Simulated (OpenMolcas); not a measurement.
# B⁺: CASSCF and CASPT2 terms and fine-structure levels, part 2 of 3

Wanted: the level scheme of B⁺ from active-space wave functions, then second-order correlation under several settings.

OpenMolcas 26.06; ANO-L-VDZP, non-relativistic, active space 2 electrons in 8 orbitals (2s 2p 3s 3p), orbitals: ground spin, each parity. The steps go on from the part before.

## (9) CASPT2: IPEA 0.5, sigma1 regulariser 0.15 (closed shells correlated: none), extended multistate

File a.inp:

```
>>> COPY JOB001 $Project.JobIph
&CASPT2
XMultistate=7 1 2 3 4 5 6 7
Frozen=1 0
IPEA=0.5
Sig1=0.15
MaxIter=60
WThr=0.0 0.3 0.05
PrWF=0.5
NoMix
>>> COPY JOB002 $Project.JobIph
&CASPT2
XMultistate=3 1 2 3
Frozen=1 0
IPEA=0.5
Sig1=0.15
MaxIter=60
WThr=0.0 0.3 0.05
PrWF=0.5
NoMix
>>> COPY JOB003 $Project.JobIph
&CASPT2
XMultistate=3 1 2 3
Frozen=1 0
IPEA=0.5
Sig1=0.15
MaxIter=60
WThr=0.0 0.3 0.05
PrWF=0.5
NoMix
>>> COPY JOB004 $Project.JobIph
&CASPT2
XMultistate=3 1 2 3
Frozen=1 0
IPEA=0.5
Sig1=0.15
MaxIter=60
WThr=0.0 0.3 0.05
PrWF=0.5
NoMix
```

What it wrote:

```text
Orbital specifications:
      -----------------------

      Symmetry species                           1   2
                                                ag  au
      Frozen orbitals                            1   0
      Inactive orbitals                          0   0
      Active orbitals                            2   6
      Secondary orbitals                         5   0
      Deleted orbitals                           0   0
      Number of basis functions                  8   6
Type of calculation                        XMS-CASPT2
      Fock operator                              state-average
      IPEA shift                                 0.50
      Real shift                                 0.00
      Imaginary shift                            0.00
      Sigma^1 regularizer                        0.15
      The input orbitals will be transformed to quasi-canonical
      The input states will be rotated to diagonalize the Fock operator
Reference energy:         -24.2924061884
      E2 (Non-variational):      -0.0026313955
      Shift correction:          -0.0000000473
      E2 (Variational):          -0.0026314428
      Total energy:             -24.2950376312
      Residual norm:              0.0000000000
      Reference weight:           0.99840
      Contributions to the CASPT2 correlation energy
      Active & Virtual Only:         -0.0026313955
      One Inactive Excited:           0.0000000000
      Two Inactive Excited:           0.0000000000
Reference energy:         -23.7735174746
      E2 (Non-variational):      -0.0392760382
      Shift correction:          -0.0024092787
      E2 (Variational):          -0.0416853169
      Total energy:             -23.8152027916
      Residual norm:              0.0000000000
      Reference weight:           0.92173
      Contributions to the CASPT2 correlation energy
      Active & Virtual Only:         -0.0392760382
      One Inactive Excited:           0.0000000000
      Two Inactive Excited:           0.0000000000
::    XMS-CASPT2 Root  1     Total energy:    -24.29251075
::    XMS-CASPT2 Root  2     Total energy:    -23.81520281
::    XMS-CASPT2 Root  3     Total energy:    -23.81520281
::    XMS-CASPT2 Root  4     Total energy:    -23.81520280
::    XMS-CASPT2 Root  5     Total energy:    -23.81520279
::    XMS-CASPT2 Root  6     Total energy:    -23.81520279
::    XMS-CASPT2 Root  7     Total energy:    -23.67891512
Orbital specifications:
      -----------------------

      Symmetry species                           1   2
                                                ag  au
      Frozen orbitals                            1   0
      Inactive orbitals                          0   0
      Active orbitals                            2   6
      Secondary orbitals                         5   0
      Deleted orbitals                           0   0
      Number of basis functions                  8   6
Type of calculation                        XMS-CASPT2
      Fock operator                              state-average
      IPEA shift                                 0.50
      Real shift                                 0.00
      Imaginary shift                            0.00
      Sigma^1 regularizer                        0.15
      The input orbitals will be transformed to quasi-canonical
      The input states will be rotated to diagonalize the Fock operator
Reference energy:         -23.8265402914
      E2 (Non-variational):      -0.0036395572
      Shift correction:          -0.0000008531
      E2 (Variational):          -0.0036404103
      Total energy:             -23.8301807017
      Residual norm:              0.0000000000
      Reference weight:           0.99711
      Contributions to the CASPT2 correlation energy
      Active & Virtual Only:         -0.0036395572
      One Inactive Excited:           0.0000000000
      Two Inactive Excited:           0.0000000000
Reference energy:         -23.8265402914
      E2 (Non-variational):      -0.0036395576
      Shift correction:          -0.0000008531
      E2 (Variational):          -0.0036404107
      Total energy:             -23.8301807021
      Residual norm:              0.0000000000
      Reference weight:           0.99711
      Contributions to the CASPT2 correlation energy
      Active & Virtual Only:         -0.0036395576
      One Inactive Excited:           0.0000000000
      Two Inactive Excited:           0.0000000000
::    XMS-CASPT2 Root  1     Total energy:    -23.83018070
::    XMS-CASPT2 Root  2     Total energy:    -23.83018070
::    XMS-CASPT2 Root  3     Total energy:    -23.83018070
Orbital specifications:
      -----------------------

      Symmetry species                           1   2
                                                ag  au
      Frozen orbitals                            1   0
      Inactive orbitals                          0   0
      Active orbitals                            2   6
      Secondary orbitals                         5   0
      Deleted orbitals                           0   0
      Number of basis functions                  8   6
Type of calculation                        XMS-CASPT2
      Fock operator                              state-average
      IPEA shift                                 0.50
      Real shift                                 0.00
      Imaginary shift                            0.00
      Sigma^1 regularizer                        0.15
      The input orbitals will be transformed to quasi-canonical
      The input states will be rotated to diagonalize the Fock operator
Reference energy:         -23.9115528237
      E2 (Non-variational):      -0.0270639317
      Shift correction:          -0.0000424618
      E2 (Variational):          -0.0271063935
      Total energy:             -23.9386592172
      Residual norm:              0.0000000000
      Reference weight:           0.97299
      Contributions to the CASPT2 correlation energy
      Active & Virtual Only:         -0.0270639317
      One Inactive Excited:           0.0000000000
      Two Inactive Excited:           0.0000000000
Reference energy:         -23.9115528237
      E2 (Non-variational):      -0.0270697210
      Shift correction:          -0.0000425275
      E2 (Variational):          -0.0271122486
      Total energy:             -23.9386650723
      Residual norm:              0.0000000000
      Reference weight:           0.97298
      Contributions to the CASPT2 correlation energy
      Active & Virtual Only:         -0.0270697210
      One Inactive Excited:           0.0000000000
      Two Inactive Excited:           0.0000000000
::    XMS-CASPT2 Root  1     Total energy:    -23.93866630
::    XMS-CASPT2 Root  2     Total energy:    -23.93866456
::    XMS-CASPT2 Root  3     Total energy:    -23.93865840
Orbital specifications:
      -----------------------

      Symmetry species                           1   2
                                                ag  au
      Frozen orbitals                            1   0
      Inactive orbitals                          0   0
      Active orbitals                            2   6
      Secondary orbitals                         5   0
      Deleted orbitals                           0   0
      Number of basis functions                  8   6
Type of calculation                        XMS-CASPT2
      Fock operator                              state-average
      IPEA shift                                 0.50
      Real shift                                 0.00
      Imaginary shift                            0.00
      Sigma^1 regularizer                        0.15
      The input orbitals will be transformed to quasi-canonical
      The input states will be rotated to diagonalize the Fock operator
Reference energy:         -24.1146075629
      E2 (Non-variational):      -0.0043203698
      Shift correction:          -0.0000073947
      E2 (Variational):          -0.0043277646
      Total energy:             -24.1189353275
      Residual norm:              0.0000000000
      Reference weight:           0.99553
      Contributions to the CASPT2 correlation energy
      Active & Virtual Only:         -0.0043203698
      One Inactive Excited:           0.0000000000
      Two Inactive Excited:           0.0000000000
Reference energy:         -24.1146075629
      E2 (Non-variational):      -0.0043216785
      Shift correction:          -0.0000074091
      E2 (Variational):          -0.0043290877
      Total energy:             -24.1189366506
      Residual norm:              0.0000000000
      Reference weight:           0.99553
      Contributions to the CASPT2 correlation energy
      Active & Virtual Only:         -0.0043216785
      One Inactive Excited:           0.0000000000
      Two Inactive Excited:           0.0000000000
::    XMS-CASPT2 Root  1     Total energy:    -24.11893667
::    XMS-CASPT2 Root  2     Total energy:    -24.11893568
::    XMS-CASPT2 Root  3     Total energy:    -24.11893531
```

This run: 1.1 s of run time, 1 thread, shared host.

XMS-CASPT2: lowest energy less the reference's lowest, -0.0001 hartree; reference weights 0.922 to 0.998.

Spin-free terms, from the roots grouped by L:

| configuration | term | E (eV) | spread (cm-1) |
| --- | --- | --- | --- |
| 2s² | ¹S | 0.0000 | 0 |
| 2s 2p | ³P° | 4.723 | 0 |
| 2s 2p | ¹P° | 9.629 | 2 |
| 2p² | ³P | 12.581 | 0 |
| 2p² | ¹D | 12.988 | 0 |

Fine-structure levels, from the RASSI matrix with the averaged CASPT2 term energies on its diagonal:

| Configuration | Term | J | E (eV) | g | Leading % |
| --- | --- | --- | --- | --- | --- |
| 2s² | ¹S | 0 | 0.0000 |  | 100 |
| 2s 2p | ³P° | 0 | 4.722 |  | 100 |
| 2s 2p | ³P° | 1 | 4.722 | 1.501 | 100 |
| 2s 2p | ³P° | 2 | 4.724 | 1.501 | 100 |
| 2s 2p | ¹P° | 1 | 9.629 | 1.000 | 100 |
| 2p² | ³P | 0 | 12.579 |  | 100 |
| 2p² | ³P | 1 | 12.580 | 1.501 | 100 |
| 2p² | ³P | 2 | 12.581 | 1.501 | 100 |
| 2p² | ¹D | 2 | 12.988 | 1.000 | 100 |

## (10) CASPT2: IPEA 0.2, imaginary shift 0.5 (closed shells correlated: 1s), extended multistate

File a.inp:

```
>>> COPY JOB001 $Project.JobIph
&CASPT2
XMultistate=7 1 2 3 4 5 6 7
Frozen=0 0
IPEA=0.2
Imaginary=0.5
MaxIter=60
WThr=0.0 0.3 0.05
PrWF=0.5
NoMix
>>> COPY JOB002 $Project.JobIph
&CASPT2
XMultistate=3 1 2 3
Frozen=0 0
IPEA=0.2
Imaginary=0.5
MaxIter=60
WThr=0.0 0.3 0.05
PrWF=0.5
NoMix
>>> COPY JOB003 $Project.JobIph
&CASPT2
XMultistate=3 1 2 3
Frozen=0 0
IPEA=0.2
Imaginary=0.5
MaxIter=60
WThr=0.0 0.3 0.05
PrWF=0.5
NoMix
>>> COPY JOB004 $Project.JobIph
&CASPT2
XMultistate=3 1 2 3
Frozen=0 0
IPEA=0.2
Imaginary=0.5
MaxIter=60
WThr=0.0 0.3 0.05
PrWF=0.5
NoMix
```

What it wrote:

```text
Orbital specifications:
      -----------------------

      Symmetry species                           1   2
                                                ag  au
      Frozen orbitals                            0   0
      Inactive orbitals                          1   0
      Active orbitals                            2   6
      Secondary orbitals                         5   0
      Deleted orbitals                           0   0
      Number of basis functions                  8   6
Type of calculation                        XMS-CASPT2
      Fock operator                              state-average
      IPEA shift                                 0.20
      Real shift                                 0.00
      Imaginary shift                            0.50
      The input orbitals will be transformed to quasi-canonical
      The input states will be rotated to diagonalize the Fock operator
Reference energy:         -24.2924061884
      E2 (Non-variational):      -0.0029922879
      Shift correction:          -0.0002171112
      E2 (Variational):          -0.0032093991
      Total energy:             -24.2956155875
      Residual norm:              0.0000000939
      Reference weight:           0.99856
      Contributions to the CASPT2 correlation energy
      Active & Virtual Only:         -0.0024452199
      One Inactive Excited:          -0.0004102816
      Two Inactive Excited:          -0.0001367864
Reference energy:         -23.7735174746
      E2 (Non-variational):      -0.0188863042
      Shift correction:          -0.0097287940
      E2 (Variational):          -0.0286150982
      Total energy:             -23.8021325728
      Residual norm:              0.0000000029
      Reference weight:           0.98342
      Contributions to the CASPT2 correlation energy
      Active & Virtual Only:         -0.0182456687
      One Inactive Excited:          -0.0002242165
      Two Inactive Excited:          -0.0004164191
::    XMS-CASPT2 Root  1     Total energy:    -24.29340179
::    XMS-CASPT2 Root  2     Total energy:    -23.80213425
::    XMS-CASPT2 Root  3     Total energy:    -23.80213275
::    XMS-CASPT2 Root  4     Total energy:    -23.80213245
::    XMS-CASPT2 Root  5     Total energy:    -23.80213193
::    XMS-CASPT2 Root  6     Total energy:    -23.80213137
::    XMS-CASPT2 Root  7     Total energy:    -23.67903900
Orbital specifications:
      -----------------------

      Symmetry species                           1   2
                                                ag  au
      Frozen orbitals                            0   0
      Inactive orbitals                          1   0
      Active orbitals                            2   6
      Secondary orbitals                         5   0
      Deleted orbitals                           0   0
      Number of basis functions                  8   6
Type of calculation                        XMS-CASPT2
      Fock operator                              state-average
      IPEA shift                                 0.20
      Real shift                                 0.00
      Imaginary shift                            0.50
      The input orbitals will be transformed to quasi-canonical
      The input states will be rotated to diagonalize the Fock operator
Reference energy:         -23.8265402914
      E2 (Non-variational):      -0.0040920896
      Shift correction:          -0.0004624245
      E2 (Variational):          -0.0045545141
      Total energy:             -23.8310948055
      Residual norm:              0.0000000166
      Reference weight:           0.99767
      Contributions to the CASPT2 correlation energy
      Active & Virtual Only:         -0.0032023413
      One Inactive Excited:          -0.0004760546
      Two Inactive Excited:          -0.0004136937
Reference energy:         -23.8265402914
      E2 (Non-variational):      -0.0040921754
      Shift correction:          -0.0004624255
      E2 (Variational):          -0.0045546009
      Total energy:             -23.8310948923
      Residual norm:              0.0000000166
      Reference weight:           0.99767
      Contributions to the CASPT2 correlation energy
      Active & Virtual Only:         -0.0032023414
      One Inactive Excited:          -0.0004761375
      Two Inactive Excited:          -0.0004136966
::    XMS-CASPT2 Root  1     Total energy:    -23.83109494
::    XMS-CASPT2 Root  2     Total energy:    -23.83109478
::    XMS-CASPT2 Root  3     Total energy:    -23.83109474
Orbital specifications:
      -----------------------

      Symmetry species                           1   2
                                                ag  au
      Frozen orbitals                            0   0
      Inactive orbitals                          1   0
      Active orbitals                            2   6
      Secondary orbitals                         5   0
      Deleted orbitals                           0   0
      Number of basis functions                  8   6
Type of calculation                        XMS-CASPT2
      Fock operator                              state-average
      IPEA shift                                 0.20
      Real shift                                 0.00
      Imaginary shift                            0.50
      The input orbitals will be transformed to quasi-canonical
      The input states will be rotated to diagonalize the Fock operator
Reference energy:         -23.9115528237
      E2 (Non-variational):      -0.0223447921
      Shift correction:          -0.0047042992
      E2 (Variational):          -0.0270490913
      Total energy:             -23.9386019150
      Residual norm:              0.0000001357
      Reference weight:           0.98237
      Contributions to the CASPT2 correlation energy
      Active & Virtual Only:         -0.0217435927
      One Inactive Excited:          -0.0003969832
      Two Inactive Excited:          -0.0002042162
Reference energy:         -23.9115528237
      E2 (Non-variational):      -0.0223419561
      Shift correction:          -0.0047023467
      E2 (Variational):          -0.0270443028
      Total energy:             -23.9385971265
      Residual norm:              0.0000001371
      Reference weight:           0.98237
      Contributions to the CASPT2 correlation energy
      Active & Virtual Only:         -0.0217412649
      One Inactive Excited:          -0.0003965329
      Two Inactive Excited:          -0.0002041583
::    XMS-CASPT2 Root  1     Total energy:    -23.93860192
::    XMS-CASPT2 Root  2     Total energy:    -23.93859738
::    XMS-CASPT2 Root  3     Total energy:    -23.93859705
Orbital specifications:
      -----------------------

      Symmetry species                           1   2
                                                ag  au
      Frozen orbitals                            0   0
      Inactive orbitals                          1   0
      Active orbitals                            2   6
      Secondary orbitals                         5   0
      Deleted orbitals                           0   0
      Number of basis functions                  8   6
Type of calculation                        XMS-CASPT2
      Fock operator                              state-average
      IPEA shift                                 0.20
      Real shift                                 0.00
      Imaginary shift                            0.50
      The input orbitals will be transformed to quasi-canonical
      The input states will be rotated to diagonalize the Fock operator
Reference energy:         -24.1146075629
      E2 (Non-variational):      -0.0041254998
      Shift correction:          -0.0007614403
      E2 (Variational):          -0.0048869400
      Total energy:             -24.1194945029
      Residual norm:              0.0000001931
      Reference weight:           0.99708
      Contributions to the CASPT2 correlation energy
      Active & Virtual Only:         -0.0034508352
      One Inactive Excited:          -0.0004849903
      Two Inactive Excited:          -0.0001896743
Reference energy:         -24.1146075629
      E2 (Non-variational):      -0.0041255243
      Shift correction:          -0.0007614440
      E2 (Variational):          -0.0048869683
      Total energy:             -24.1194945312
      Residual norm:              0.0000001931
      Reference weight:           0.99708
      Contributions to the CASPT2 correlation energy
      Active & Virtual Only:         -0.0034508395
      One Inactive Excited:          -0.0004850091
      Two Inactive Excited:          -0.0001896757
::    XMS-CASPT2 Root  1     Total energy:    -24.11949509
::    XMS-CASPT2 Root  2     Total energy:    -24.11949453
::    XMS-CASPT2 Root  3     Total energy:    -24.11949450
```

This run: 1.3 s of run time, 1 thread, shared host.

XMS-CASPT2: lowest energy less the reference's lowest, -0.0010 hartree; reference weights 0.982 to 0.999.

Levels with spin-orbit coupling, from the RASSI matrix with the averaged CASPT2 term energies on its diagonal:

| Configuration | Term | J | E (eV) | Leading % |
| --- | --- | --- | --- | --- |
| 2s² | ¹S | 0 | 0.0000 | 100 |
| 2s 2p | ³P° | 0 | 4.731 | 100 |
| 2s 2p | ³P° | 1 | 4.732 | 100 |
| 2s 2p | ³P° | 2 | 4.733 | 100 |
| 2s 2p | ¹P° | 1 | 9.655 | 100 |
| 2p² | ³P | 0 | 12.579 | 100 |
| 2p² | ³P | 1 | 12.579 | 100 |
| 2p² | ³P | 2 | 12.581 | 100 |
| 2p² | ¹D | 2 | 13.368 | 100 |

(Part 2 of 3 ends here.)

Timing: 4 timed runs behind this needed 1.1 to 9 s of wall time each, on one thread (processor not recorded). Launch command: `OMP_NUM_THREADS=1 MOLCAS_MEM=2252 MOLCAS_PROJECT=a pymolcas a.inp > a.log`.
